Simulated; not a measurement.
# CuF (singlet): PBE, r2SCAN, PBE0, B3LYP, wB97X-V over a scan of the distance Cu1–F2, def2-TZVPP, part 2 of 3

Gaussian basis; def2-TZVPP, all electrons in the functionals.

### 14 PBE0, 1.580 Å

in.yaml reads:

```yaml
crystal:
  periodic: [false, false, false]
  atoms:
    - {symbol: Cu, position_ang: [0.000000, 0.000000, 0.000000]}
    - {symbol: F, position_ang: [0.000000, 0.000000, 1.580000]}
basis:
  gaussian: {orbitals: def2-TZVPP}
magnetization: {spin_polarized: true, initial_magnetization: 0}
hamiltonian: {xc: {name: PBE0}}
output: {forces: true, orbitals: {seedname: orbitals}}
```

On the command line:

```console
$ dft run in.yaml --threads 1 --pin off --events-out ev --progress --plain --max-ram 2816MiB --backend cpu
```

The program printed, shortened:

```text
Functional definition: PBE0
  name "PBE0"
  cite "Adamo & Barone, J. Chem. Phys. 110, 6158 (1999) doi:10.1063/1.478522"
  cite "Perdew, Burke & Ernzerhof, Phys. Rev. Lett. 77, 3865 (1996) doi:10.1103/PhysRevLett.77.3865"
  parent pbe
[...]
759 factors; their error is unknown
[...]
mean field -47349.11268493 eV, -1740.0477967900 hartree, gradient 4.5e-5 eV, S^2 0.000000; 1 other end points of the search recorded, 0 dependent functions left out
[...]
reference -47349.11271234 eV, -1740.0477977973 hartree; 19, 19 occupied and 76, 76 virtual orbitals, 759 factors
Total energy: -47349.11271234 eV, -1740.0477977973 hartree
Atom 0 at     0.000000     0.000000     0.000000 Å, force    -0.000000    -0.000000    -6.094579 eV/Å
Atom 1 at     0.000000     0.000000     1.580000 Å, force     0.000000     0.000000     6.094579 eV/Å
Dipole moment:     0.000000    -0.000000    -0.925835 e Å
```

Wall time 2.7 s (1 thread of AMD EPYC 7R13, shared host).

From the report: ⟨S²⟩ of the determinant 0.000 (pure singlet: 0.00).

### 15 PBE0, 1.765 Å

in.yaml reads:

```yaml
crystal:
  periodic: [false, false, false]
  atoms:
    - {symbol: Cu, position_ang: [0.000000, 0.000000, 0.000000]}
    - {symbol: F, position_ang: [0.000000, 0.000000, 1.764798]}
basis:
  gaussian: {orbitals: def2-TZVPP}
magnetization: {spin_polarized: true, initial_magnetization: 0}
hamiltonian: {xc: {name: PBE0}}
output: {orbitals: {seedname: orbitals}}
```

Same command.

The program printed, shortened:

```text
Functional definition: PBE0
  name "PBE0"
  cite "Adamo & Barone, J. Chem. Phys. 110, 6158 (1999) doi:10.1063/1.478522"
  cite "Perdew, Burke & Ernzerhof, Phys. Rev. Lett. 77, 3865 (1996) doi:10.1103/PhysRevLett.77.3865"
  parent pbe
[...]
759 factors; their error is unknown
[...]
mean field -47349.58079315 eV, -1740.0649994496 hartree, gradient 2.1e-5 eV, S^2 0.000000; 1 other end points of the search recorded, 0 dependent functions left out
reference -47349.58081871 eV, -1740.0650003888 hartree; 19, 19 occupied and 76, 76 virtual orbitals, 759 factors
Total energy: -47349.58081871 eV, -1740.0650003888 hartree
```

Wall time 2.2 s (1 thread of AMD EPYC 7R13, shared host).

From the report: ⟨S²⟩ of the determinant 0.000 (pure singlet: 0.00).

### 16 PBE0, 1.978 Å

in.yaml reads:

```yaml
crystal:
  periodic: [false, false, false]
  atoms:
    - {symbol: Cu, position_ang: [0.000000, 0.000000, 0.000000]}
    - {symbol: F, position_ang: [0.000000, 0.000000, 1.978000]}
basis:
  gaussian: {orbitals: def2-TZVPP}
hamiltonian: {xc: {name: PBE0}}
output: {orbitals: {seedname: orbitals}}
```

Launched as before.

The program printed, shortened:

```text
Functional definition: PBE0
  name "PBE0"
  cite "Adamo & Barone, J. Chem. Phys. 110, 6158 (1999) doi:10.1063/1.478522"
  cite "Perdew, Burke & Ernzerhof, Phys. Rev. Lett. 77, 3865 (1996) doi:10.1103/PhysRevLett.77.3865"
  parent pbe
[...]
759 factors; their error is unknown
[...]
mean field -47349.27531853 eV, -1740.0537734644 hartree, gradient 5.5e-5 eV, S^2 0.000000; 0 other end points of the search recorded, 0 dependent functions left out
reference -47349.27534079 eV, -1740.0537742825 hartree; 19, 19 occupied and 76, 76 virtual orbitals, 759 factors
Total energy: -47349.27534079 eV, -1740.0537742825 hartree
```

It took 1.1 s on 1 thread of AMD EPYC 7R13, shared host.

### 17 PBE0, 2.412 Å

in.yaml: that of step 16 with these lines changed.

```diff
@@ -4,3 +4,3 @@
     - {symbol: Cu, position_ang: [0.000000, 0.000000, 0.000000]}
-    - {symbol: F, position_ang: [0.000000, 0.000000, 1.978000]}
+    - {symbol: F, position_ang: [0.000000, 0.000000, 2.412000]}
 basis:
```

Same command.

The program printed, shortened:

```text
Functional definition: PBE0
  name "PBE0"
  cite "Adamo & Barone, J. Chem. Phys. 110, 6158 (1999) doi:10.1063/1.478522"
  cite "Perdew, Burke & Ernzerhof, Phys. Rev. Lett. 77, 3865 (1996) doi:10.1103/PhysRevLett.77.3865"
  parent pbe
[...]
759 factors; their error is unknown
[...]
mean field -47348.07382999 eV, -1740.0096195750 hartree, gradient 8.4e-6 eV, S^2 0.000000; 0 other end points of the search recorded, 0 dependent functions left out
reference -47348.07385155 eV, -1740.0096203674 hartree; 19, 19 occupied and 76, 76 virtual orbitals, 759 factors
Total energy: -47348.07385155 eV, -1740.0096203674 hartree
```

Wall time 1.1 s (1 thread of AMD EPYC 7R13, shared host).

From 1.978 Å: +115.9 kJ/mol.

### 18 PBE0, 3.320 Å

in.yaml reads:

```yaml
crystal:
  periodic: [false, false, false]
  atoms:
    - {symbol: Cu, position_ang: [0.000000, 0.000000, 0.000000]}
    - {symbol: F, position_ang: [0.000000, 0.000000, 3.320000]}
basis:
  gaussian: {orbitals: def2-TZVPP}
magnetization: {spin_polarized: true, initial_magnetization: 0}
hamiltonian: {xc: {name: PBE0}}
output: {forces: true, orbitals: {seedname: orbitals}}
```

Same command.

The program printed, shortened:

```text
Functional definition: PBE0
  name "PBE0"
  cite "Adamo & Barone, J. Chem. Phys. 110, 6158 (1999) doi:10.1063/1.478522"
  cite "Perdew, Burke & Ernzerhof, Phys. Rev. Lett. 77, 3865 (1996) doi:10.1103/PhysRevLett.77.3865"
  parent pbe
[...]
759 factors; their error is unknown
[...]
mean field -47346.52729053 eV, -1739.9527852983 hartree, gradient 1.2e-5 eV, S^2 0.508208; 8 other end points of the search recorded, 0 dependent functions left out
[...]
reference -47346.52732371 eV, -1739.9527865176 hartree; 19, 19 occupied and 76, 76 virtual orbitals, 759 factors
Total energy: -47346.52732371 eV, -1739.9527865176 hartree
Atom 0 at     0.000000     0.000000     0.000000 Å, force     0.000000     0.000000     0.847010 eV/Å
Atom 1 at     0.000000     0.000000     3.320000 Å, force    -0.000000    -0.000000    -0.847010 eV/Å
Dipole moment:     0.000000     0.000000    -1.397855 e Å
```

Run time: 15 s. Hardware: 1 thread of AMD EPYC 7R13, shared host; peak memory 0.32 GiB.

From the report: ⟨S²⟩ of the determinant 0.508 (pure singlet: 0.00). The determinant of PBE0 (⟨S²⟩ 0.51) is far from a pure spin state, so its energy mixes those of several spin states; that is harmless only where they are near-degenerate.

From 1.978 Å: +265.1 kJ/mol.

Orbitals, density, ELF and potential are computed afterwards from the orbital file.

Frontier orbitals at PBE0/def2-TZVPP (alpha spin), with the share of their density that lies nearest to each atom:

```tsv
orbital	energy (eV)	lies on
HOMO	-6.39	Cu1 54 %; F2 46 %
LUMO	-4.59	F2 53 %; Cu1 47 %
```

ELF in a plane through or near 2 of the atoms.

Ten even steps from ' ' (0.00) to '@' (0.85):
```
                                                        
                                                        
                                                        
                                      ..                
              ........            ....::....            
            ............        ..--====--::..          
          ..............        ::**####**==::          
        ......--====::..      ..--%%@@@@%%**--..        
        ....--**####++..      ::==@@@@@@@@##==..        
        ....==%%--++##..      ::++%%==::%%##==..        
        ....==%%--==##..      ::++%%--::%%##==..        
        ....--**%%%%++..      ::==@@@@@@@@##==..        
        ......--====::..      ..--%%@@@@%%**--..        
          ..............        ::**####**==::          
            ............        ..--====--::..          
              ........            ........              
                                    ....                
                                                        
                                                        
                                                        
```
The map spans 8.5 Å across and 5.2 Å up, centred on the molecule. Atoms in the plane (x, y in Å): Cu1 (-1.7, 0.0), F2 (1.7, 0.0).

On the surface of density 0.002 e/bohr³ the electrostatic potential runs from -2.33 V near F2 to 2.67 V near Cu1.

The spin density lies nearest to F2 51 % (beta excess); Cu1 49 %.

### 19 PBE0, 4.844 Å

in.yaml: that of step 18 with these lines changed.

```diff
@@ -4,3 +4,3 @@
     - {symbol: Cu, position_ang: [0.000000, 0.000000, 0.000000]}
-    - {symbol: F, position_ang: [0.000000, 0.000000, 3.320000]}
+    - {symbol: F, position_ang: [0.000000, 0.000000, 4.844000]}
 basis:
```

Same command.

The program printed, shortened:

```text
Functional definition: PBE0
  name "PBE0"
  cite "Adamo & Barone, J. Chem. Phys. 110, 6158 (1999) doi:10.1063/1.478522"
  cite "Perdew, Burke & Ernzerhof, Phys. Rev. Lett. 77, 3865 (1996) doi:10.1103/PhysRevLett.77.3865"
  parent pbe
[...]
759 factors; their error is unknown
[...]
mean field -47345.94411102 eV, -1739.9313538466 hartree, gradient 1.5e-8 eV, S^2 0.748939; 5 other end points of the search recorded, 0 dependent functions left out
[...]
reference -47345.94414325 eV, -1739.9313550309 hartree; 19, 19 occupied and 76, 76 virtual orbitals, 759 factors
Total energy: -47345.94414325 eV, -1739.9313550309 hartree
Atom 0 at     0.000000     0.000000     0.000000 Å, force    -0.000000     0.000000     0.143506 eV/Å
Atom 1 at     0.000000     0.000000     4.844000 Å, force    -0.000000    -0.000000    -0.143506 eV/Å
Dipole moment:     0.000000    -0.000000    -1.196129 e Å
```

Wall time 14 s (1 thread of AMD EPYC 7R13, shared host); peak memory 0.31 GiB.

From the report: ⟨S²⟩ of the determinant 0.749 (pure singlet: 0.00). The determinant of PBE0 (⟨S²⟩ 0.75) is far from a pure spin state, so its energy mixes those of several spin states; that is harmless only where they are near-degenerate.

From 1.978 Å: +321.4 kJ/mol.

Orbitals, density, ELF and potential are computed afterwards from the orbital file.

Frontier orbitals at PBE0/def2-TZVPP (alpha spin), with the share of their density that lies nearest to each atom:

```tsv
orbital	energy (eV)	lies on
HOMO-1	-8.70	Cu1 100 %
HOMO	-6.08	Cu1 74 %; F2 26 %
LUMO	-5.20	F2 75 %; Cu1 25 %
```

ELF in a plane through or near 2 of the atoms.

Values, 10 rows by 14 columns:
```
0.00 0.00 0.00 0.02 0.02 0.00 0.00 0.00 0.00 0.00 0.00 0.00 0.00 0.00
0.00 0.01 0.06 0.08 0.08 0.05 0.01 0.00 0.00 0.00 0.02 0.00 0.00 0.00
0.00 0.05 0.09 0.12 0.12 0.08 0.04 0.00 0.00 0.07 0.19 0.08 0.00 0.00
0.01 0.08 0.13 0.13 0.14 0.12 0.07 0.00 0.02 0.34 0.69 0.37 0.03 0.00
0.02 0.10 0.11 0.55 0.62 0.10 0.08 0.01 0.04 0.55 0.80 0.58 0.05 0.00
0.03 0.10 0.12 0.69 0.57 0.10 0.09 0.01 0.05 0.55 0.23 0.58 0.05 0.00
0.02 0.09 0.12 0.26 0.31 0.11 0.08 0.00 0.03 0.47 0.85 0.51 0.04 0.00
0.00 0.07 0.12 0.12 0.12 0.11 0.06 0.00 0.01 0.18 0.43 0.20 0.01 0.00
0.00 0.03 0.08 0.11 0.11 0.07 0.03 0.00 0.00 0.03 0.10 0.04 0.00 0.00
0.00 0.00 0.02 0.05 0.05 0.02 0.00 0.00 0.00 0.00 0.00 0.00 0.00 0.00
```
The map spans 10.0 Å across and 5.2 Å up, centred on the molecule. Atoms in the plane (x, y in Å): Cu1 (-2.4, 0.0), F2 (2.4, 0.0).

log10 of the density (e/Å³) in the same plane.

Ten even steps from ' ' (-4.0) to '@' (1.9):
```
      ..................                                
    ....::::::::::::::....                              
  ....::::--------::::::....        ..::::....          
  ..::::--------------::::..    ....::----::::....      
....::------======----::::........::----------::..      
..::::--======++====----::::....::::--========--::      
..::----==++++**++++==--::::....::--==++++++==--::..    
..::--====++**##**++====--::::::--==++******++==--..    
..::--==++**%%%%%%**++==--::::::--==**##%%##**==--::    
::::--==++##%%@@@@##++==--::::::--==**%%%%##**==--::..  
::::--==++##%%@@@@##++==--::::::--==**%%@@##**==--::..  
..::--==++**%%%%%%**++==--::::::--==**##%%##**==--::    
..::--====****####++====--::::::--==++**##**++==--..    
..::----==++++**++++==--::::....::--==++++++==--::..    
..::::--======++====----::::....::::--========--::      
....::------======----::::........::----------::..      
  ..::::--------------::::..    ....::------::....      
  ....::::--------::::::....        ..::::....          
    ....::::::::::::......                              
      ..................                                
```
The map spans 10.0 Å across and 5.2 Å up, centred on the molecule. Atoms in the plane (x, y in Å): Cu1 (-2.4, 0.0), F2 (2.4, 0.0).

On the surface of density 0.002 e/bohr³ the electrostatic potential runs from -1.73 V near F2 to 1.97 V near Cu1.

The spin density lies nearest to Cu1 51 %; F2 49 % (beta excess).

### 20 B3LYP, 1.580 Å

in.yaml reads:

```yaml
crystal:
  periodic: [false, false, false]
  atoms:
    - {symbol: Cu, position_ang: [0.000000, 0.000000, 0.000000]}
    - {symbol: F, position_ang: [0.000000, 0.000000, 1.580000]}
basis:
  gaussian: {orbitals: def2-TZVPP}
magnetization: {spin_polarized: true, initial_magnetization: 0}
hamiltonian: {xc: {name: B3LYP}}
```

The command is unchanged.

The program printed, shortened:

```text
Functional definition: B3LYP
  name "B3LYP"
  cite "Stephens, Devlin, Chabalowski & Frisch, J. Phys. Chem. 98, 11623 (1994) doi:10.1021/j100096a001"
  cite "Becke, Phys. Rev. A 38, 3098 (1988) doi:10.1103/PhysRevA.38.3098"
  cite "Lee, Yang & Parr, Phys. Rev. B 37, 785 (1988) doi:10.1103/PhysRevB.37.785"
  cite "Vosko, Wilk & Nusair, Can. J. Phys. 58, 1200 (1980) doi:10.1139/p80-159"
[...]
729 factors; their error is unknown
[...]
mean field -47359.79978586 eV, -1740.4405405052 hartree, gradient 1.2e-5 eV, S^2 0.000000; 1 other end points of the search recorded, 0 dependent functions left out
reference -47359.79997102 eV, -1740.4405473094 hartree; 19, 19 occupied and 76, 76 virtual orbitals, 729 factors
Total energy: -47359.79997102 eV, -1740.4405473094 hartree
```

Wall time 2.5 s (1 thread of AMD EPYC 7R13, shared host).

From the report: ⟨S²⟩ of the determinant 0.000 (pure singlet: 0.00).

### 21 B3LYP, 1.765 Å

in.yaml: that of step 20 with these lines changed.

```diff
@@ -4,3 +4,3 @@
     - {symbol: Cu, position_ang: [0.000000, 0.000000, 0.000000]}
-    - {symbol: F, position_ang: [0.000000, 0.000000, 1.580000]}
+    - {symbol: F, position_ang: [0.000000, 0.000000, 1.764798]}
 basis:
```

Launched as before.

The program printed, shortened:

```text
Functional definition: B3LYP
  name "B3LYP"
  cite "Stephens, Devlin, Chabalowski & Frisch, J. Phys. Chem. 98, 11623 (1994) doi:10.1021/j100096a001"
  cite "Becke, Phys. Rev. A 38, 3098 (1988) doi:10.1103/PhysRevA.38.3098"
  cite "Lee, Yang & Parr, Phys. Rev. B 37, 785 (1988) doi:10.1103/PhysRevB.37.785"
  cite "Vosko, Wilk & Nusair, Can. J. Phys. 58, 1200 (1980) doi:10.1139/p80-159"
[...]
729 factors; their error is unknown
[...]
mean field -47360.29681846 eV, -1740.4588061161 hartree, gradient 1.8e-5 eV, S^2 0.000000; 1 other end points of the search recorded, 0 dependent functions left out
reference -47360.29700025 eV, -1740.4588127970 hartree; 19, 19 occupied and 76, 76 virtual orbitals, 729 factors
Total energy: -47360.29700025 eV, -1740.4588127970 hartree
```

Wall time 2.4 s (1 thread of AMD EPYC 7R13, shared host).

From the report: ⟨S²⟩ of the determinant 0.000 (pure singlet: 0.00).

### 22 B3LYP, 1.978 Å

in.yaml reads:

```yaml
crystal:
  periodic: [false, false, false]
  atoms:
    - {symbol: Cu, position_ang: [0.000000, 0.000000, 0.000000]}
    - {symbol: F, position_ang: [0.000000, 0.000000, 1.978000]}
basis:
  gaussian: {orbitals: def2-TZVPP}
hamiltonian: {xc: {name: B3LYP}}
```

Launched as before.

The program printed, shortened:

```text
Functional definition: B3LYP
  name "B3LYP"
  cite "Stephens, Devlin, Chabalowski & Frisch, J. Phys. Chem. 98, 11623 (1994) doi:10.1021/j100096a001"
  cite "Becke, Phys. Rev. A 38, 3098 (1988) doi:10.1103/PhysRevA.38.3098"
  cite "Lee, Yang & Parr, Phys. Rev. B 37, 785 (1988) doi:10.1103/PhysRevB.37.785"
  cite "Vosko, Wilk & Nusair, Can. J. Phys. 58, 1200 (1980) doi:10.1139/p80-159"
[...]
729 factors; their error is unknown
[...]
mean field -47360.01271821 eV, -1740.4483656246 hartree, gradient 3.0e-5 eV, S^2 0.000000; 0 other end points of the search recorded, 0 dependent functions left out
reference -47360.01289135 eV, -1740.4483719874 hartree; 19, 19 occupied and 76, 76 virtual orbitals, 729 factors
Total energy: -47360.01289135 eV, -1740.4483719874 hartree
```

It took 1.1 s on 1 thread of AMD EPYC 7R13, shared host.

(Continued in part 3 of 3.)
